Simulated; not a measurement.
# Ta2Se3: bonding charge in real space, part 2 of 3

Aim: see in Ta2Se3 how the density differs from that of free atoms, which states sit where, how expansion changes the bonding charge, how the functional moves the density and how the density follows a moved atom. The geometry is as listed and is not relaxed.

DFT r2SCAN, scalar-relativistic, plane waves, PAW.

### Step 5. The cell at 106 % of its volume

Fractional coordinates and the k mesh are kept.

input.yaml reads:

```yaml
crystal:
  lattice:
    - [6.7537344876, 0.0, 0.0]
    - [0.0, 3.4928303741, 0.0]
    - [-2.3604835768, 0.0, 9.1584039633]
  atoms:
    - { symbol: Ta, position: [0.11310352, 0.75, 0.63297809] }
    - { symbol: Ta, position: [0.88689648, 0.25, 0.36702191] }
    - { symbol: Ta, position: [0.32471343, 0.75, 0.00098772] }
    - { symbol: Ta, position: [0.67528657, 0.25, 0.99901228] }
    - { symbol: Se, position: [0.72836065, 0.75, 0.51194436] }
    - { symbol: Se, position: [0.27163935, 0.25, 0.48805564] }
    - { symbol: Se, position: [0.96733398, 0.75, 0.15770394] }
    - { symbol: Se, position: [0.03266602, 0.25, 0.84229606] }
    - { symbol: Se, position: [0.47561913, 0.25, 0.20496169] }
    - { symbol: Se, position: [0.52438087, 0.75, 0.79503831] }
basis:
  ecutwfc: 500
  fft_grid_basis: typed
kpoints:
  mp_grid: { grid: [4, 8, 4] }
hamiltonian:
  xc: r2scan
scf:
  occupations: { method: gaussian, width: 0.05 }
output:
  forces: true
  stress: true
  eigenvalues: true
  bader: true
  write_density: true
  volumetric_format: npy
  elf: true
```

Run with:

```sh
dft run input.yaml --threads 2 --pin off --max-ram 5120MiB --backend cpu --events-out ev --progress --plain --runs-dir out
```

The log of the run:

```text
Warning: RAYON_NUM_THREADS=2 ignored (pool sized by the plan → 2); use --threads N
Engine: dft, x86_64-unknown-linux-gnu
Pseudopotentials: kind: paw
Pseudopotential: Ta, paw, valence charge 13, recommended cutoff 500 eV (meta_gga), Ta.paw
Pseudopotential: Se, paw, valence charge 16, recommended cutoff 500 eV (meta_gga), Se.paw
Functional definition: r2SCAN
  parameter k0 = 0.174
  parameter k1 = 0.065
  parameter a1 = 4.9479
  exchange = r2scan_x(k0 = k0, k1 = k1, a1 = a1)
  correlation = r2scan_c
Crystal: 10 atoms, lattice volume = 216.044 Å³
Basis set: ecut = 500 eV, 5515 PW (Γ), exchange–correlation on 200×108×288 points (64 copies of the dense FFT grid, shifted against one another)
Bands: 89, of which v1, the nominal top of the filled ones, is band 74 counted from 1 (73 counted from 0)
Symmetry: 4 space group operations
Space group: P21/m (ITA 11), of the structure as read, at distance tolerance 6.0e-5 Å
k-points: 50 of 128
Non-local potential: Ta, projectors of the file, l = 0: 3, l = 1: 2, l = 2: 2, l = 3: 1
Non-local potential: Se, projectors of the file, l = 0: 2, l = 1: 2, l = 2: 3, l = 3: 1
PAW form: soft (Blöchl's): semilocal exchange-correlation on the pseudo side does not see the compensation charge
PAW frozen core: Ta, regenerated for the run's functional (the file was generated under x = pbe(κ = 0.804, μ = 0.2195149727645171), c = pbe(β = 0.06672455060314922))
PAW frozen core: Se, regenerated for the run's functional (the file was generated under x = pbe(κ = 0.804, μ = 0.2195149727645171), c = pbe(β = 0.06672455060314922))
PAW one-centre angular grid: Ta, 590 points (default); XC on 160 Gauss nodes
PAW one-centre angular grid: Se, 590 points (default); XC on 160 Gauss nodes
Initial density: superposition of atomic densities (neutral atoms: chi_scale 0, normalization atom), corrected by the library's trained network
Initial wavefunctions: pseudopotential atomic-orbital guess
Functional: x = r2scan, c = r2scan; τ floored in thin density (d = 2e-4 eV/Å³)
SCF iter   1: F=—  HF=-72654.137889 eV  |F-HF|=—  |Δ(HF+E_count)|=         —  Δρ=7.21e-3  dr2=1.76e-1  dr2_τ=8.76e-2  ethr=1.77e-3  ⟨swp⟩=5.8  Hψ=16961  notcnv=0  defer=74
preconditioner: auto → LDOS  [metal: Δε(μ)=0.013 eV  Ē_g=8.427 eV  σ=0.050 eV  W_gap=0.15  n_scr=56 (ndim 8)  ℏωp=18.9 eV  f_vac=0.020  D(μ)=3.53/eV (n_scr^D=12)  β→1.0]
SCF iter   2: F=—  HF=-72654.296923 eV  |F-HF|=—  |Δ(HF+E_count)|=   1.59e-1  Δρ=3.79e-3  dr2=8.27e-2  dr2_τ=7.62e-3  ethr=1.19e-4  ⟨swp⟩=2.6  Hψ=9020  notcnv=0  defer=471
SCF iter   3: F=—  HF=-72654.280085 eV  |F-HF|=—  |Δ(HF+E_count)|=   1.68e-2  Δρ=1.63e-3  dr2=1.74e-2  dr2_τ=4.76e-4  ethr=5.59e-5  ⟨swp⟩=2.0  Hψ=7758  notcnv=0  defer=471
SCF iter   4: F=—  HF=-72654.278902 eV  |F-HF|=—  |Δ(HF+E_count)|=   1.18e-3  Δρ=4.82e-4  dr2=1.28e-3  dr2_τ=1.87e-5  ethr=1.17e-5  ⟨swp⟩=2.0  Hψ=5081  notcnv=0  defer=471
SCF iter   5: F=—  HF=-72654.278675 eV  |F-HF|=—  |Δ(HF+E_count)|=   2.27e-4  Δρ=1.39e-4  dr2=1.20e-4  dr2_τ=2.26e-6  ethr=8.65e-7  ⟨swp⟩=2.0  Hψ=6983  notcnv=0  defer=471
SCF iter   6: F=—  HF=-72654.278678 eV  |F-HF|=—  |Δ(HF+E_count)|=   3.42e-6  Δρ=4.79e-5  dr2=4.89e-6  dr2_τ=1.24e-6  ethr=8.08e-8  ⟨swp⟩=2.0  Hψ=5081  notcnv=0  defer=471
SCF iter   7: F=—  HF=-72654.278444 eV  |F-HF|=—  |Δ(HF+E_count)|=   2.34e-4  Δρ=1.97e-5  dr2=2.13e-6  dr2_τ=3.49e-8  ethr=3.30e-9  ⟨swp⟩=2.0  Hψ=5797  notcnv=0  defer=471
SCF iter   8: F=-72654.278445 eV  HF=-72654.278445 eV  |F-HF|=1.09e-8  |Δ(HF+E_count)|=   2.09e-7  Δρ=4.92e-6  dr2=5.09e-8  dr2_τ=1.38e-9  ethr=6.76e-11  ⟨swp⟩=8.7  Hψ=21179  notcnv=0
SCF 1 converged in 8 iterations: F = -72654.278445 eV  dr2 = 5.09e-8
SCF converged after 8 iterations
Free energy (F): -72654.278445 eV
Harris-Foulkes:  -72654.278445 eV  (|F-HF|=1.09e-8)
Internal energy: -72654.274343 eV  (E = F + TS)
E sigma→0 (E₀):  -72654.276394 eV
Entropy (-TS):   -0.004101 eV (-0.410 meV/atom)
Fermi energy:    12.565036 eV
--- Per-component energies (eV) ---
  E_band       = -2849.210299
  E_kinetic    = 2174.629380
  E_local      = -16726.659902  (includes V_loc(G=0)·N_el)
  E_nonlocal   = -3513.385525
  E_hartree    = 7951.656875
  E_xc         = -1406.079028
  E_vxc        = -1519.358831  (∫ρ·V_xc dr)
  E_paw        = -45242.688139  (= ΣΔE_a)
  E_vpaw       = 757.385186  (= ΣTr[D̂ρ^β])
  E_aug_tail   = -0.000904  (compensation charges beyond the density's cutoff)
  E_vtau       = 74.870202  (kinetic-family band-sum trace: ∫τ·v_τ [+ j·A + Jᵃ·Aᵃ] dr)
  E_ewald      = -15878.133358
  E_core_change = -13.613743  (= ΣΔE_core)
  E_smearing   = -0.004101  (= −TS)
  E_closure    = 0.000000  (closes the sum)
  Σ components = -72654.278445   (vs F -72654.278445, Δ=0.00e0)
--- Forces (eV/Å), atoms counted from 1 ---
  atom   1  Ta    -0.07136708    -0.00000000    -0.37735533
  atom   2  Ta     0.07136708     0.00000000     0.37735533
  atom   3  Ta     0.59168675    -0.00000000    -0.01675102
  atom   4  Ta    -0.59168675     0.00000000     0.01675102
  atom   5  Se     0.81253210    -0.00000000    -0.21968619
  atom   6  Se    -0.81253210     0.00000000     0.21968619
  atom   7  Se    -0.45439273     0.00000000     0.04003315
  atom   8  Se     0.45439273    -0.00000000    -0.04003315
  atom   9  Se     0.19931822    -0.00000000    -0.62692564
  atom  10  Se    -0.19931822     0.00000000     0.62692564
  max |Σ_I F_I| component: 1.11e-16 eV/Å
--- Stress (GPa, compression-positive) ---
       -7.206622       0.000000      -0.393021
        0.000000      -6.872268      -0.000000
       -0.393022      -0.000000      -7.356997
  P = ⅓ Tr σ = -7.1453 GPa (-71.453 kbar)
--- Band table (eV; the first three rows and the last of 50) ---
  k-point 0: bands = ["-58.0436", "-58.0262", "-57.8923", "-57.8544", "-36.6608", "-36.6603", "-36.6554", "-36.6553", "-36.6467", "-36.6466", "-36.6459", "-36.6456", "-36.6397", "-36.6397", "-36.5174", "-36.5168", "-36.5119", "-36.5118", "-36.4963", "-36.4961", "-36.4899", "-36.4899", "-36.4853", "-36.4852", "-36.2501", "-36.2497", "-36.2424", "-36.2423", "-36.2313", "-36.2302", "-36.2280", "-36.2276", "-36.2231", "-36.2224", "-24.0147", "-23.9264", "-23.9111", "-23.8724", "-23.8396", "-23.8004", "-23.7786", "-23.7728", "-23.7128", "-23.6872", "-23.5957", "-23.5042", "-2.9733", "-1.9150", "-1.8065", "-1.6949", "-1.5469", "-1.2758", "5.6906", "5.9595", "6.3814", "6.6585", "7.4628", "7.6645", "8.2751", "8.8858", "9.1187", "9.1355", "9.3338", "9.6527", "9.8539", "10.0374", "10.4228", "10.4362", "10.5519", "11.1112", "11.4210", "11.6427", "11.8016", "12.2591", "12.6385", "12.8715", "13.3574", "13.4627", "13.6895", "14.9372", "15.0781", "15.1327", "15.1700", "15.1863", "15.5674", "15.6755", "16.0491", "16.1740", "16.3166"]
  k-point 1: bands = ["-58.0436", "-58.0262", "-57.8923", "-57.8544", "-36.6608", "-36.6603", "-36.6554", "-36.6553", "-36.6467", "-36.6466", "-36.6459", "-36.6456", "-36.6397", "-36.6397", "-36.5174", "-36.5168", "-36.5119", "-36.5118", "-36.4963", "-36.4961", "-36.4899", "-36.4899", "-36.4853", "-36.4852", "-36.2501", "-36.2497", "-36.2424", "-36.2423", "-36.2313", "-36.2302", "-36.2280", "-36.2276", "-36.2231", "-36.2224", "-24.0156", "-23.9263", "-23.9136", "-23.8684", "-23.8397", "-23.7936", "-23.7786", "-23.7727", "-23.7294", "-23.6781", "-23.5957", "-23.5042", "-2.8906", "-2.2621", "-1.7008", "-1.6460", "-1.4172", "-1.2757", "5.6131", "5.7630", "6.1566", "7.1013", "7.5320", "7.7909", "8.4540", "9.0578", "9.1039", "9.1152", "9.2840", "9.6780", "9.7436", "10.0255", "10.0705", "10.3831", "10.4889", "10.9689", "11.3111", "11.5997", "11.9465", "12.3970", "12.6279", "12.9112", "13.1784", "13.5914", "13.8618", "14.7716", "14.8071", "14.9953", "15.2685", "15.5131", "15.5162", "15.8914", "15.9947", "16.4365", "16.4559"]
  k-point 2: bands = ["-58.0436", "-58.0262", "-57.8923", "-57.8544", "-36.6608", "-36.6603", "-36.6554", "-36.6553", "-36.6467", "-36.6466", "-36.6459", "-36.6456", "-36.6397", "-36.6397", "-36.5174", "-36.5168", "-36.5119", "-36.5117", "-36.4963", "-36.4961", "-36.4899", "-36.4899", "-36.4853", "-36.4852", "-36.2501", "-36.2497", "-36.2424", "-36.2423", "-36.2313", "-36.2302", "-36.2280", "-36.2276", "-36.2231", "-36.2224", "-24.0165", "-23.9263", "-23.9156", "-23.8650", "-23.8398", "-23.7843", "-23.7769", "-23.7727", "-23.7463", "-23.6725", "-23.5957", "-23.5042", "-2.7123", "-2.5590", "-1.7060", "-1.6243", "-1.2922", "-1.2778", "5.4291", "5.6700", "6.3039", "6.8339", "7.8213", "8.3794", "8.5572", "9.0110", "9.0900", "9.0965", "9.3375", "9.3611", "9.7006", "9.9752", "10.0272", "10.1060", "10.5509", "10.8680", "11.1972", "11.4869", "12.1840", "12.4248", "12.6177", "12.9317", "13.0558", "13.6792", "14.2032", "14.4841", "14.8577", "14.9744", "15.0341", "15.5536", "15.6571", "15.8353", "16.1827", "16.4420", "16.6609"]
  k-point 49: bands = ["-58.0312", "-58.0312", "-57.8697", "-57.8697", "-36.6611", "-36.6611", "-36.6535", "-36.6535", "-36.6472", "-36.6472", "-36.6458", "-36.6458", "-36.6392", "-36.6392", "-36.5170", "-36.5170", "-36.5118", "-36.5118", "-36.4966", "-36.4966", "-36.4904", "-36.4904", "-36.4830", "-36.4830", "-36.2503", "-36.2503", "-36.2413", "-36.2413", "-36.2301", "-36.2301", "-36.2273", "-36.2273", "-36.2233", "-36.2233", "-24.0570", "-24.0570", "-23.9348", "-23.9348", "-23.8564", "-23.8564", "-23.7679", "-23.7679", "-23.7144", "-23.7144", "-23.5646", "-23.5646", "-1.4650", "-1.4650", "-1.3334", "-1.3334", "-1.0391", "-1.0391", "5.7495", "5.7495", "6.2761", "6.2761", "7.2999", "7.2999", "8.0282", "8.0282", "8.4852", "8.4852", "8.7345", "8.7345", "9.0216", "9.0216", "9.1610", "9.1610", "9.8644", "9.8644", "10.7629", "10.7629", "11.7382", "11.7382", "13.7771", "13.7771", "14.4612", "14.4612", "15.0468", "15.0468", "15.3213", "15.3213", "15.6808", "15.6808", "16.0466", "16.0466", "16.2972", "16.2972", "16.7244"]
--- Bader charges: 10 sites ---
  site symbol  charge [e]  shift [e]
     0     Ta      1.4648     0.0042
     1     Ta      1.4648     0.0042
     2     Ta      1.3132     0.0043
     3     Ta      1.3133     0.0043
     4     Se     -0.8408     0.0032
     5     Se     -0.8408     0.0032
     6     Se     -1.0416     0.0015
     7     Se     -1.0417     0.0015
     8     Se     -0.8956     0.0038
     9     Se     -0.8956     0.0038
  estimated error of the sums over rays = 8.2e-4 e
```

Wall time 2.6 min (2 threads of Intel Xeon Platinum 8259CL at 2.50GHz (Skylake/Cascade Lake), shared host); peak memory 1.6 GiB.

Deformation density at this volume.

Deformation density in a lattice plane of the grid's cell (edges 6.75 and 9.46 Å, at 0.250 of the third edge), which holds Ta and Se.

Ten even steps from '0' (-207.70 × 10⁻³ e/Å³) to '9' (109.68 × 10⁻³ e/Å³):
```
667877777635852467
656776666535634688
564566666666556788
554666556666666676
777666555666666666
777666666666666666
666677666666666666
667787666666666666
777755566666666666
677445687666666556
479755876666665336
279876766666666765
778766666666646728
566666667778744853
566666677678865544
666666655647876666
666666654468766666
666666766786664556
666666677740884455
666666678745158456
```
Columns run along the first of these edges and rows up along the second, over one cell in 18 and 20 even steps from the bottom left corner. Atoms in the plane (fractional): Ta at (0.89, 0.37), Ta at (0.68, 1.00), Se at (0.27, 0.49), Se at (0.03, 0.84), Se at (0.48, 0.20).

Se–Ta (2.56 Å): Δρ is +0.08 e/Å³ at the midpoint, with a peak of 0.1 e/Å³ 1.1 Å from Se: a build-up of bond charge, the mark of a shared pair. Ta–Ta (2.95 Å): Δρ is +0.09 e/Å³ at the midpoint, where it peaks: covalent bond charge. Se–Ta (2.61 Å): Δρ is +0.08 e/Å³ at the midpoint, with a peak of 0.1 e/Å³ 1.1 Å from Se: charge gathers in the bond, as in covalent bonding. Outside the cores the largest gain is 0.11 e/Å³, 1.1 Å from a Se nucleus, and the largest loss 0.11 e/Å³, at the edge of the Ta core regions. The rearranged charge, half the integral of |Δρ|, is about 0.25 e an atom. Bader charges: Ta +1.31 to +1.47 and Se −1.04 to −0.84 e.

[end of part 2 of 3]
